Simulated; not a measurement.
HfTi: convergence with ecutrho ratio

Input of the first run (ecutrho ratio 4); the others differ in this setting and in those tied to it:

input.yaml

```yaml
crystal:
  lattice:
    - [3.0861482988, 0.0, 0.0]
    - [-1.5430741494, 2.6726828266, 0.0]
    - [0.0, 0.0, 4.82925934]
  atoms:
    - { symbol: Hf, position: [0.6666666667, 0.3333333333, 0.5] }
    - { symbol: Ti, position: [0.3333333333, 0.6666666667, 0.0] }
hamiltonian:
  xc: lda
  pseudopotentials: { kind: paw }
kpoints:
  mp_grid: { grid: [8, 8, 5] }
scf:
  occupations: { method: methfessel_paxton, width: 0.05 }
output:
  forces: true
  stress: true
  eigenvalues: true
basis:
  ecutrho_ratio: 4
```

Potentials or basis: built-in PAW.

Command:

```sh
$ dft run input.yaml --threads 2 --pin off --max-ram 5632MiB --backend cpu --events-out ev --progress --plain --runs-dir out
```

The cell comes from a database or a generator and needn't be the stable form of this composition.

Hardware: 2 threads of Arm Neoverse V2, with other jobs on the host.

| ecutrho ratio | energy less the tightest run, at zero smearing (meV/atom) | SCF cycles | CPU time (s) | peak memory (GiB) |
| --- | --- | --- | --- | --- |
| 4 | 0.00 | 6 | 2.4 | 0.32 |
| 5 | 0.00 | 6 | 2.4 | 0.33 |
| 6 | 0.00 | 6 | 2.5 | 0.33 |
| 8 | 0.00 | 6 | 2.5 | 0.34 |
| 10 | 0.00 | 6 | 2.6 | 0.35 |
| 12 | 0.00 | 6 | 2.7 | 0.36 |

Against the tightest run, the energy stays within 1 meV/atom from 4 on. The tightest run that finished is the yardstick and may itself not be fully converged.

 The run has no spin-orbit coupling, so splittings on Hf are missing.
